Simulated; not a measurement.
# ZrHg: response to strain, displacements and fields, part 3 of 4

Aim: for ZrHg, find the equilibrium cell, relax to small forces and stress, compute the phonons at Γ and, if it has a gap, its response to an electric field and compute the elastic constants.

DFT LDA, scalar-relativistic, plane waves, PAW. The steps go on from the part before.

### 4 Relaxing to 0.001 eV/Å, with the smearing for a metal

Response functions are second derivatives at a minimum, so forces and stress are first brought close to zero on the mesh and occupations that the response runs use.

Contents of input.yaml:

```yaml
crystal:
  lattice:
    - [3.0699300197, 0.0, 0.0]
    - [0.0, 3.0699300197, 0.0]
    - [0.0, 0.0, 4.2231352065]
  atoms:
    - { symbol: Zr, position: [0.5, 0.5, 0.5] }
    - { symbol: Hg, position: [0.0, 0.0, 0.0] }
basis:
  ecutwfc: 420
kpoints:
  mp_grid: { grid: [14, 14, 10] }
hamiltonian:
  xc: lda
scf:
  occupations: { method: fermi_dirac, width: 0.15 }
output:
  forces: true
  stress: true
  eigenvalues: true
relax:
  adjacent_minimum: "off"
  f_tol: 0.001
  max_steps: 60
  cell: { stress_tol: 0.01 }
```

Command:

```
$ dft run input.yaml --threads 1 --pin off --max-ram 2560MiB --backend cpu --events-out ev --progress --plain --runs-dir out
```

The log of the run:

```text
Warning: RAYON_NUM_THREADS=1 ignored (pool sized by the plan → 1); use --threads N
Engine: dft, aarch64-unknown-linux-gnu
Pseudopotentials: kind: paw
Pseudopotential: Zr, paw, valence charge 12, recommended cutoff 420 eV (normal), Zr.paw
Pseudopotential: Hg, paw, valence charge 20, recommended cutoff 420 eV (normal), Hg.paw
Functional definition: SPW92
  exchange = slater_x
  correlation = pw_c
Crystal: 2 atoms, lattice volume = 39.801 Å³
Basis set: ecut = 420 eV, 775 PW (Γ)
Bands: 20, of which v1, the nominal top of the filled ones, is band 16 counted from 1 (15 counted from 0)
Symmetry: 16 space group operations
Space group: P4/mmm (ITA 123), of the structure as read, at distance tolerance 3.4e-5 Å
k-points: 216 of 1960
Non-local potential: Zr, projectors of the file, l = 0: 3, l = 1: 2, l = 2: 2, l = 3: 2
Non-local potential: Hg, projectors of the file, l = 0: 3, l = 1: 2, l = 2: 2, l = 3: 1
PAW form: soft (Blöchl's): semilocal exchange-correlation on the pseudo side does not see the compensation charge
PAW frozen core: Zr, regenerated for the run's functional, and the local potential with it (the file was generated under x = pbe(κ = 0.804, μ = 0.2195149727645171), c = pbe(β = 0.06672455060314922))
PAW frozen core: Hg, regenerated for the run's functional, and the local potential with it (the file was generated under x = pbe(κ = 0.804, μ = 0.2195149727645171), c = pbe(β = 0.06672455060314922))
PAW one-centre angular grid: Zr, 590 points (default); XC on 64 Gauss nodes
PAW one-centre angular grid: Hg, 590 points (default); XC on 64 Gauss nodes
Initial density: superposition of atomic densities (neutral atoms: chi_scale 0, normalization atom), corrected by the library's trained network
Initial wavefunctions: pseudopotential atomic-orbital guess
Functional: x = slater, c = lda
SCF iter   1: F=—  HF=-17600.678446 eV  |F-HF|=—  |Δ(HF+E_count)|=         —  Δρ=6.66e-3  dr2=7.85e-3  ethr=1.77e-3  ⟨swp⟩=4.1  Hψ=16421  notcnv=0
preconditioner: auto → Kerker (q_TF=auto, 2.631 Å⁻¹)  [metal: Δε(μ)=0.008 eV  Ē_g=14.141 eV  σ=0.150 eV  W_gap=0.01  n_scr=14 (ndim 8)  ℏωp=27.6 eV  f_vac=0.000  D(μ)=1.81/eV (n_scr^D=14)]
SCF iter   2: F=—  HF=-17600.677628 eV  |F-HF|=—  |Δ(HF+E_count)|=   8.18e-4  Δρ=3.58e-3  dr2=2.36e-3  ethr=2.45e-5  ⟨swp⟩=2.3  Hψ=7182  notcnv=0
SCF iter   3: F=—  HF=-17600.677066 eV  |F-HF|=—  |Δ(HF+E_count)|=   5.62e-4  Δρ=4.38e-4  dr2=5.78e-5  ethr=7.38e-6  ⟨swp⟩=2.1  Hψ=5033  notcnv=0
SCF iter   4: F=—  HF=-17600.677067 eV  |F-HF|=—  |Δ(HF+E_count)|=   4.64e-7  Δρ=1.35e-4  dr2=5.30e-6  ethr=1.81e-7  ⟨swp⟩=2.1  Hψ=6789  notcnv=0
SCF iter   5: F=—  HF=-17600.677066 eV  |F-HF|=—  |Δ(HF+E_count)|=   3.81e-7  Δρ=1.90e-5  dr2=1.35e-7  ethr=1.66e-8  ⟨swp⟩=2.4  Hψ=6006  notcnv=0
SCF iter   6: F=-17600.677066 eV  HF=-17600.677066 eV  |F-HF|=5.45e-9  |Δ(HF+E_count)|=   1.87e-8  Δρ=4.94e-6  dr2=1.13e-8  ethr=3.13e-10  ⟨swp⟩=4.0  Hψ=13645  notcnv=0
SCF 1 converged in 6 iterations: F = -17600.677066 eV  dr2 = 1.13e-8
relax step   1: F+E_penalty+E_count = -17600.67706625 eV  Δ(F+E_penalty+E_count) = +0.000e0 eV  max|allowed force component| = 1.893e-29 eV/Å  Δτ_max = 0.0000 Å  P = +0.323 GPa  Ω = 39.801 Å³  (6 SCF iters, dr2 threshold 1.00e-7 eV, accepted)
Crystal: 2 atoms, lattice volume = 40.081 Å³
Basis set: ecut = 420 eV, 791 PW (Γ)
Initial density: handed on by an earlier stage of this run
Initial wavefunctions: those handed on with the density
iter 1 solved again at ethr=7.46e-6 eV; its pass at ethr=3.10e-3 eV (dr2=2.39e-3 eV) is discarded
SCF iter   1: F=—  HF=-17600.678127 eV  |F-HF|=—  |Δ(HF+E_count)|=         —  Δρ=1.42e-3  dr2=2.40e-3  ethr=7.46e-6  ⟨swp⟩=1.1  Hψ=21562  notcnv=0
preconditioner: auto → Kerker (q_TF=auto, 2.628 Å⁻¹)  [metal: Δε(μ)=0.010 eV  Ē_g=14.128 eV  σ=0.150 eV  W_gap=0.02  n_scr=14 (ndim 8)  ℏωp=27.5 eV  f_vac=0.000  D(μ)=1.85/eV (n_scr^D=18)]
SCF iter   2: F=—  HF=-17600.677697 eV  |F-HF|=—  |Δ(HF+E_count)|=   4.30e-4  Δρ=7.20e-4  dr2=6.93e-4  ethr=7.46e-6  ⟨swp⟩=1.2  Hψ=4377  notcnv=0
SCF iter   3: F=—  HF=-17600.677508 eV  |F-HF|=—  |Δ(HF+E_count)|=   1.89e-4  Δρ=1.84e-4  dr2=3.90e-5  ethr=2.16e-6  ⟨swp⟩=1.9  Hψ=4897  notcnv=0
SCF iter   4: F=—  HF=-17600.677492 eV  |F-HF|=—  |Δ(HF+E_count)|=   1.56e-5  Δρ=5.80e-5  dr2=1.98e-6  ethr=1.22e-7  ⟨swp⟩=2.0  Hψ=5074  notcnv=0
SCF iter   5: F=-17600.677491 eV  HF=-17600.677492 eV  |F-HF|=6.11e-8  |Δ(HF+E_count)|=   6.25e-7  Δρ=1.77e-5  dr2=1.19e-7  ethr=6.25e-10  ⟨swp⟩=5.4  Hψ=18336  notcnv=0
SCF 2 converged in 5 iterations: F = -17600.677491 eV  dr2 = 1.19e-7
relax step   2: F+E_penalty+E_count = -17600.67749145 eV  Δ(F+E_penalty+E_count) = -4.252e-4 eV  max|allowed force component| = 1.735e-29 eV/Å  Δτ_max = 0.0000 Å  P = -0.475 GPa  Ω = 40.081 Å³  energy of the carried Pulay correction = -5.444e-5 eV  (5 SCF iters, dr2 threshold 2.00e-7 eV, accepted)
Crystal: 2 atoms, lattice volume = 39.953 Å³
iter 1 solved again at ethr=7.00e-7 eV; its pass at ethr=3.10e-3 eV (dr2=2.24e-4 eV) is discarded
SCF iter   1: F=—  HF=-17600.677832 eV  |F-HF|=—  |Δ(HF+E_count)|=         —  Δρ=4.98e-4  dr2=2.55e-4  ethr=7.00e-7  ⟨swp⟩=2.2  Hψ=19741  notcnv=0
preconditioner: auto → Kerker (q_TF=auto, 2.629 Å⁻¹)  [metal: Δε(μ)=0.008 eV  Ē_g=14.108 eV  σ=0.150 eV  W_gap=0.01  n_scr=14 (ndim 8)  ℏωp=27.6 eV  f_vac=0.000  D(μ)=1.84/eV (n_scr^D=18)]
SCF iter   2: F=—  HF=-17600.677783 eV  |F-HF|=—  |Δ(HF+E_count)|=   4.92e-5  Δρ=2.19e-4  dr2=5.32e-5  ethr=7.00e-7  ⟨swp⟩=2.2  Hψ=5679  notcnv=0
SCF iter   3: F=—  HF=-17600.677767 eV  |F-HF|=—  |Δ(HF+E_count)|=   1.64e-5  Δρ=6.62e-5  dr2=2.74e-6  ethr=1.66e-7  ⟨swp⟩=2.0  Hψ=5454  notcnv=0
SCF iter   4: F=-17600.677766 eV  HF=-17600.677766 eV  |F-HF|=6.07e-8  |Δ(HF+E_count)|=   7.24e-7  Δρ=1.66e-5  dr2=1.01e-7  ethr=6.25e-10  ⟨swp⟩=2.8  Hψ=16128  notcnv=0
SCF 3 converged in 4 iterations: F = -17600.677766 eV  dr2 = 1.01e-7
relax step   3: F+E_penalty+E_count = -17600.67776591 eV  Δ(F+E_penalty+E_count) = -2.745e-4 eV  max|allowed force component| = 3.629e-29 eV/Å  Δτ_max = 0.0000 Å  P = -0.062 GPa  Ω = 39.953 Å³  energy of the carried Pulay correction = -2.631e-5 eV  (4 SCF iters, dr2 threshold 2.00e-7 eV, accepted)
Crystal: 2 atoms, lattice volume = 39.935 Å³
iter 1 solved again at ethr=1.77e-8 eV; its pass at ethr=3.10e-3 eV (dr2=5.66e-6 eV) is discarded
SCF iter   1: F=—  HF=-17600.677781 eV  |F-HF|=—  |Δ(HF+E_count)|=         —  Δρ=8.46e-5  dr2=4.15e-6  ethr=1.77e-8  ⟨swp⟩=2.0  Hψ=21103  notcnv=0
preconditioner: auto → Kerker (q_TF=auto, 2.629 Å⁻¹)  [metal: Δε(μ)=0.008 eV  Ē_g=14.117 eV  σ=0.150 eV  W_gap=0.01  n_scr=14 (ndim 8)  ℏωp=27.6 eV  f_vac=0.000  D(μ)=1.84/eV (n_scr^D=18)]
SCF iter   2: F=—  HF=-17600.677780 eV  |F-HF|=—  |Δ(HF+E_count)|=   1.01e-6  Δρ=4.44e-5  dr2=9.72e-7  ethr=1.30e-8  ⟨swp⟩=2.3  Hψ=5797  notcnv=0
SCF iter   3: F=—  HF=-17600.677780 eV  |F-HF|=—  |Δ(HF+E_count)|=   3.17e-7  Δρ=1.09e-5  dr2=4.91e-8  ethr=3.04e-9  ⟨swp⟩=2.0  Hψ=5717  notcnv=0
SCF iter   4: F=-17600.677780 eV  HF=-17600.677780 eV  |F-HF|=1.27e-9  |Δ(HF+E_count)|=   1.58e-8  Δρ=2.32e-6  dr2=2.20e-9  ethr=9.20e-11  ⟨swp⟩=4.0  Hψ=13788  notcnv=0
SCF 4 converged in 4 iterations: F = -17600.677780 eV  dr2 = 2.20e-9
relax step   4: F+E_penalty+E_count = -17600.67777963 eV  Δ(F+E_penalty+E_count) = -1.371e-5 eV  max|allowed force component| = 7.889e-31 eV/Å  Δτ_max = 0.0000 Å  P = +0.003 GPa  Ω = 39.935 Å³  energy of the carried Pulay correction = -2.198e-5 eV  (4 SCF iters, dr2 threshold 2.94e-8 eV, accepted)
Initial wavefunctions: pseudopotential atomic-orbital guess (no wavefunctions were taken with the density)
iter 1 solved again at ethr=8.31e-9 eV; its pass at ethr=3.10e-3 eV (dr2=2.66e-6 eV) is discarded
SCF iter   1: F=—  HF=-17600.677796 eV  |F-HF|=—  |Δ(HF+E_count)|=         —  Δρ=1.80e-4  dr2=2.75e-7  ethr=8.31e-9  ⟨swp⟩=3.1  Hψ=29335  notcnv=0
preconditioner: auto → Kerker (q_TF=auto, 2.629 Å⁻¹)  [metal: Δε(μ)=0.008 eV  Ē_g=14.118 eV  σ=0.150 eV  W_gap=0.01  n_scr=14 (ndim 8)  ℏωp=27.6 eV  f_vac=0.000  D(μ)=1.84/eV (n_scr^D=18)]
SCF iter   2: F=—  HF=-17600.677801 eV  |F-HF|=—  |Δ(HF+E_count)|=   4.90e-6  Δρ=9.13e-5  dr2=7.14e-8  ethr=8.59e-10  ⟨swp⟩=1.0  Hψ=4320  notcnv=0
SCF iter   3: F=—  HF=-17600.677803 eV  |F-HF|=—  |Δ(HF+E_count)|=   1.70e-6  Δρ=4.20e-7  dr2=9.01e-11  ethr=2.23e-10  ⟨swp⟩=1.0  Hψ=4320  notcnv=0
SCF iter   4: F=—  HF=-17600.677803 eV  |F-HF|=—  |Δ(HF+E_count)|=  1.46e-11  Δρ=1.81e-7  dr2=2.04e-11  ethr=2.82e-13 (applied; sched 1.00e-12)  ⟨swp⟩=2.0  Hψ=6369  notcnv=0
SCF iter   5: F=—  HF=-17600.677803 eV  |F-HF|=—  |Δ(HF+E_count)|=  3.64e-12  Δρ=4.45e-8  dr2=1.23e-12  ethr=6.36e-14 (applied; sched 1.00e-12)  ⟨swp⟩=2.3  Hψ=5873  notcnv=0
SCF iter   6: F=-17600.677803 eV  HF=-17600.677803 eV  |F-HF|=0.00e0  |Δ(HF+E_count)|=    0.00e0  Δρ=1.24e-8  dr2=5.38e-14  ethr=1.00e-12  ⟨swp⟩=4.1  Hψ=14772  notcnv=0
SCF 5 converged in 6 iterations: F = -17600.677803 eV  dr2 = 5.38e-14
relax step   5: F+E_penalty+E_count = -17600.67780275 eV  Δ(F+E_penalty+E_count) = -2.313e-5 eV  max|allowed force component| = 1.972e-31 eV/Å  Δτ_max = 0.0000 Å  P = +0.003 GPa  Ω = 39.935 Å³  stress off target by 5.99e-3 GPa  SCF on the basis re-selected at this cell (its energy is not comparable with the rows above)  (6 SCF iters)
basis re-selected at this cell: Δ(F+E_penalty+E_count) = -2.313e-5 eV, ΔP = -0.000 GPa vs the last step (what re-selecting the basis moved, of the pressure what is left beyond the Pulay correction that the steps carried, after the strain that the cell walked since its last selection, with what the two solves' SCF thresholds leave and, on support functions, any second-order correction that the steps lacked; it is no measure of the basis error at this ecutwfc). This SCF's stress stands 5.99e-3 GPa from its target on what of the cell is left free (relax.cell.stress_tol is 1.00e-2 GPa) and its largest allowed force component is 1.97e-31 eV/Å (relax.f_tol is 1.00e-3 eV/Å): within both
SCF converged after 6 iterations
Free energy (F): -17600.677803 eV
Harris-Foulkes:  -17600.677803 eV  (|F-HF|=0.00e0)
Internal energy: -17600.543945 eV  (E = F + TS)
E sigma→0 (E₀):  -17600.610874 eV
Entropy (-TS):   -0.133858 eV (-66.929 meV/atom)
Fermi energy:    17.336924 eV
--- Per-component energies (eV) ---
  E_band       = -409.400808
  E_kinetic    = 940.508568
  E_local      = -3013.125171  (includes V_loc(G=0)·N_el)
  E_nonlocal   = 161.444119
  E_hartree    = 1242.983649
  E_xc         = -382.260090
  E_vxc        = -456.320703  (∫ρ·V_xc dr)
  E_paw        = -12502.279609  (= ΣΔE_a)
  E_vpaw       = -527.875775  (= ΣTr[D̂ρ^β])
  E_aug_tail   = 0.000864  (compensation charges beyond the density's cutoff)
  E_ewald      = -4048.762768
  E_core_change = 0.946494  (= ΣΔE_core)
  E_smearing   = -0.133858  (= −TS)
  E_closure    = 0.000000  (closes the sum)
  Σ components = -17600.677803   (vs F -17600.677803, Δ=0.00e0)
--- Forces (eV/Å), atoms counted from 1 ---
  atom   1  Zr     0.00000000     0.00000000     0.00000000
  atom   2  Hg     0.00000000     0.00000000     0.00000000
  max |Σ_I F_I| component: 3.94e-31 eV/Å
--- Stress (GPa, compression-positive) ---
        0.005987       0.000000       0.000000
        0.000000       0.005987       0.000000
        0.000000       0.000000      -0.003537
  P = ⅓ Tr σ = 0.0028 GPa (0.028 kbar)
--- Band table (eV; the first three rows and the last of 216) ---
  k-point 0: bands = ["-98.3349", "-46.6074", "-46.5811", "-46.5811", "-31.3858", "-9.5932", "-9.0628", "-9.0628", "8.1417", "8.8427", "9.2523", "10.1460", "10.1460", "10.6402", "16.4212", "16.7099", "18.7811", "20.8307", "20.8307", "21.9052"]
  k-point 1: bands = ["-98.3349", "-46.6075", "-46.5811", "-46.5811", "-31.3855", "-9.5995", "-9.0630", "-9.0630", "8.2241", "8.8508", "9.3171", "10.1561", "10.1561", "10.6418", "16.3722", "16.3852", "18.7108", "20.6309", "20.6309", "21.8931"]
  k-point 2: bands = ["-98.3349", "-46.6076", "-46.5811", "-46.5811", "-31.3848", "-9.6160", "-9.0634", "-9.0634", "8.4349", "8.8722", "9.5302", "10.1830", "10.1830", "10.6459", "15.4940", "16.2921", "18.5966", "20.1936", "20.1936", "21.8617"]
  k-point 215: bands = ["-98.3333", "-46.6118", "-46.6118", "-46.6024", "-31.2363", "-9.7034", "-9.7034", "-9.4622", "9.1278", "9.5706", "9.5706", "10.4264", "11.2995", "14.4099", "15.1002", "15.1002", "17.4517", "20.1293", "23.5430", "24.5342"]
--- Relaxed structure (4 steps of the walk, 4 accepted, 1 SCFs on fresh bases) ---
  F+E_penalty+E_count = -17600.67780275 eV   max|allowed force component| = 1.972e-31 eV/Å   (the final SCF, on the basis selected at the relaxed cell)
  cell:  # Å, volume = 39.9348 Å³
    - [3.0847427182811846, 4.32923995130703e-35, 0.0]
    - [4.32923995130703e-35, 3.0847427182811846, 0.0]
    - [0.0, 0.0, 4.196756701549176]
  atoms:
    - { symbol: Zr, position: [0.5, 0.5, 0.5] }
    - { symbol: Hg, position: [-1.3478288066314946e-36, -9.802391320956325e-37, 0.0] }
```

Run time: 43 s. Hardware: 1 thread of an Arm CPU, shared host; peak memory 0.43 GiB.

Step by step:

```csv
step,E - E(step 1) (eV/cell),largest force component (eV/Å),pressure (GPa),volume (Å³)
1,0.0000,0.0000,0.32,39.80
2,-0.0004,0.0000,-0.47,40.08
3,-0.0007,0.0000,-0.06,39.95
4,-0.0007,0.0000,0.00,39.93
5,-0.0007,0.0000,0.00,39.93
```

Step 1 is the start. Step 5 repeats the geometry before it on a plane-wave basis chosen anew for that cell, so its energy need not be comparable with the rows above.

|  | before | after | change |
| --- | --- | --- | --- |
| a (Å) | 3.070 | 3.085 | +0.5 % |
| b (Å) | 3.070 | 3.085 | +0.5 % |
| c (Å) | 4.223 | 4.197 | -0.6 % |
| volume (Å³/atom) | 19.90 | 19.97 | +0.3 % |
| shortest distance (Å) | 3.028 | 3.027 | -0.1 % |
| space group (0.01 Å) | P4/mmm | P4/mmm | same |

Forces and stress were held to the start's 16 operations: a distortion of lower symmetry was not tested.

### 5 Linear response at Γ

Contents of input.yaml:

```yaml
crystal:
  lattice:
    - [3.0847427183, 0.0, 0.0]
    - [0.0, 3.0847427183, 0.0]
    - [0.0, 0.0, 4.1967567015]
  atoms:
    - { symbol: Zr, position: [0.5, 0.5, 0.5] }
    - { symbol: Hg, position: [0.0, 0.0, 0.0] }
basis:
  ecutwfc: 420
kpoints:
  mp_grid: { grid: [14, 14, 10] }
hamiltonian:
  xc: lda
scf:
  occupations: { method: fermi_dirac, width: 0.15 }
output:
  eigenvalues: true
phonons:
  method: dfpt
  eigenvectors: true
```

Command:

```
$ dft run input.yaml --threads 1 --pin off --max-ram 2560MiB --backend cpu --events-out ev --progress --plain --runs-dir out
```

The log of the run:

```text
Warning: RAYON_NUM_THREADS=1 ignored (pool sized by the plan → 1); use --threads N
zone centre: on kpoints.mp_grid the ground state, and the responses unless they are solved on pairs of k-points, stand on 384 of the mesh's 1960 k-points, reduced under 8 symmetry operations, with k and −k counted as one. Each operation leaves every solved displacement unchanged or reverses it
[... 7 set-up lines as earlier in the session ...]
Crystal: 2 atoms, lattice volume = 39.935 Å³
Basis set: ecut = 420 eV, 791 PW (Γ), exchange–correlation on 48×48×60 points (8 copies of the dense FFT grid, shifted against one another)
Bands: 20, of which v1, the nominal top of the filled ones, is band 16 counted from 1 (15 counted from 0)
[... 1 set-up line as earlier in the session ...]
k-points: 384 of 1960 (irreducible under 8 space group operations)
[... 10 set-up lines as earlier in the session ...]
SCF iter   1: F=—  HF=-17600.679233 eV  |F-HF|=—  |Δ(HF+E_count)|=         —  Δρ=6.69e-3  dr2=7.99e-3  ethr=1.77e-3  ⟨swp⟩=4.1  Hψ=29208  notcnv=0
preconditioner: auto → Kerker (q_TF=auto, 2.629 Å⁻¹)  [metal: Δε(μ)=0.007 eV  Ē_g=14.124 eV  σ=0.150 eV  W_gap=0.01  n_scr=14 (ndim 8)  ℏωp=27.6 eV  f_vac=0.000  D(μ)=1.84/eV (n_scr^D=18)]
SCF iter   2: F=—  HF=-17600.678370 eV  |F-HF|=—  |Δ(HF+E_count)|=   8.63e-4  Δρ=3.58e-3  dr2=2.37e-3  ethr=2.50e-5  ⟨swp⟩=2.4  Hψ=12771  notcnv=0
SCF iter   3: F=—  HF=-17600.677807 eV  |F-HF|=—  |Δ(HF+E_count)|=   5.63e-4  Δρ=4.50e-4  dr2=6.08e-5  ethr=7.40e-6  ⟨swp⟩=2.2  Hψ=9142  notcnv=0
SCF iter   4: F=—  HF=-17600.677799 eV  |F-HF|=—  |Δ(HF+E_count)|=   7.44e-6  Δρ=1.34e-4  dr2=5.23e-6  ethr=1.90e-7  ⟨swp⟩=2.0  Hψ=11756  notcnv=0
SCF iter   5: F=—  HF=-17600.677805 eV  |F-HF|=—  |Δ(HF+E_count)|=   6.12e-6  Δρ=1.87e-5  dr2=1.30e-7  ethr=1.63e-8  ⟨swp⟩=2.4  Hψ=10717  notcnv=0
SCF iter   6: F=—  HF=-17600.677803 eV  |F-HF|=—  |Δ(HF+E_count)|=   2.51e-6  Δρ=4.83e-6  dr2=1.09e-8  ethr=4.07e-10  ⟨swp⟩=2.1  Hψ=10708  notcnv=0
SCF iter   7: F=—  HF=-17600.677803 eV  |F-HF|=—  |Δ(HF+E_count)|=   2.44e-9  Δρ=9.51e-7  dr2=5.07e-10  ethr=3.41e-11  ⟨swp⟩=2.1  Hψ=10806  notcnv=0
SCF iter   8: F=—  HF=-17600.677803 eV  |F-HF|=—  |Δ(HF+E_count)|=  1.16e-10  Δρ=2.75e-7  dr2=4.22e-11  ethr=1.58e-12  ⟨swp⟩=2.0  Hψ=9991  notcnv=0
SCF iter   9: F=-17600.677803 eV  HF=-17600.677803 eV  |F-HF|=3.64e-12  |Δ(HF+E_count)|=  1.46e-11  Δρ=4.70e-8  dr2=1.10e-12  ethr=1.00e-12  ⟨swp⟩=5.0  Hψ=31284  notcnv=0
SCF 1 converged in 9 iterations: F = -17600.677803 eV  dr2 = 1.10e-12
DFPT response loops at Γ: preconditioner auto → Kerker (q_TF=auto, 2.629 Å⁻¹) (partly filled bands, converged f_vac=0.000); β = 1.00, the filter's whole step (`scf.mixing.beta` (0.50) is not read by the response loops under this deck's `scf.mixing.preconditioner`; to damp them name `kerker` or `kerker_dos`, under which they read `scf.mixing.beta`, and type it under 1.00, their step now; both keys bind the ground state too); Broyden in place of MSR1
SCF converged after 9 iterations
Free energy (F): -17600.677803 eV
Harris-Foulkes:  -17600.677803 eV  (|F-HF|=3.64e-12)
Internal energy: -17600.543945 eV  (E = F + TS)
E sigma→0 (E₀):  -17600.610874 eV
Entropy (-TS):   -0.133858 eV (-66.929 meV/atom)
Fermi energy:    17.336924 eV
--- Per-component energies (eV) ---
  E_band       = -409.400802
  E_kinetic    = 940.508565
  E_local      = -3013.125163  (includes V_loc(G=0)·N_el)
  E_nonlocal   = 161.444119
  E_hartree    = 1242.983642
  E_xc         = -382.260090
  E_vxc        = -456.320702  (∫ρ·V_xc dr)
  E_paw        = -12502.279609  (= ΣΔE_a)
  E_vpaw       = -527.875770  (= ΣTr[D̂ρ^β])
  E_aug_tail   = 0.000864  (compensation charges beyond the density's cutoff)
  E_ewald      = -4048.762768
  E_core_change = 0.946494  (= ΣΔE_core)
  E_smearing   = -0.133858  (= −TS)
  E_closure    = -0.000000  (closes the sum)
  Σ components = -17600.677803   (vs F -17600.677803, Δ=0.00e0)
--- Band table (eV; the first three rows and the last of 384) ---
  k-point 0: bands = ["-98.3349", "-46.6074", "-46.5811", "-46.5811", "-31.3858", "-9.5932", "-9.0628", "-9.0628", "8.1417", "8.8427", "9.2523", "10.1460", "10.1460", "10.6402", "16.4212", "16.7099", "18.7811", "20.8307", "20.8307", "21.9052"]
  k-point 1: bands = ["-98.3349", "-46.6075", "-46.5811", "-46.5811", "-31.3855", "-9.5995", "-9.0630", "-9.0630", "8.2241", "8.8508", "9.3171", "10.1561", "10.1561", "10.6418", "16.3722", "16.3852", "18.7108", "20.6309", "20.6309", "21.8931"]
  k-point 2: bands = ["-98.3349", "-46.6076", "-46.5811", "-46.5811", "-31.3848", "-9.6160", "-9.0634", "-9.0634", "8.4349", "8.8722", "9.5302", "10.1830", "10.1830", "10.6459", "15.4940", "16.2921", "18.5966", "20.1936", "20.1936", "21.8617"]
  k-point 383: bands = ["-98.3333", "-46.6118", "-46.6118", "-46.6024", "-31.2363", "-9.7034", "-9.7034", "-9.4622", "9.1278", "9.5706", "9.5706", "10.4264", "11.2995", "14.4099", "15.1002", "15.1002", "17.4517", "20.1293", "23.5430", "24.5342"]
--- Phonons (Γ-DFPT): 4 representative perturbations + reference, on 384 of 1960 k-points (Σ response iterations 12) ---
  k mesh reduced under 8 symmetry operations, with k and −k counted as one. Each operation leaves every solved displacement unchanged or reverses it
  ASR residual: 6.463e-4 → 0.000e0 eV/Å²; symmetrization residual: 1.584e-5 eV/Å²
  ASR residual per site (eV/Å²): 6.46e-4 8.36e-5
  Γ frequencies (cm⁻¹): 0.00 0.00 0.00 117.27 117.27 160.33
  non-analytic LO–TO correction: not included (Born effective charges unavailable; polar crystals: no LO–TO splitting at Γ)
```

Wall time 2.1 min (1 thread of an Arm CPU, shared host); peak memory 1.1 GiB.

Optical levels at the zone centre, without the three acoustic modes (i: imaginary):

| cm⁻¹ | modes |
| --- | --- |
| 117 | 2 |
| 160 | 1 |

Displacements in the lowest optical mode (117 cm⁻¹), eigenvector over the root of the mass, scaled so that the longest move is 1. It is one member of a degenerate level, so its direction within the level is arbitrary.

| atom | x | y | z |
| --- | --- | --- | --- |
| Zr1 | 1.00 | 0.00 | 0.00 |
| Hg2 | -0.45 | 0.00 | 0.00 |

Displacements in the highest mode (160 cm⁻¹), eigenvector over the root of the mass, scaled so that the longest move is 1.

| atom | x | y | z |
| --- | --- | --- | --- |
| Zr1 | 0.00 | 0.00 | 1.00 |
| Hg2 | 0.00 | 0.00 | -0.45 |

[end of part 3 of 4]
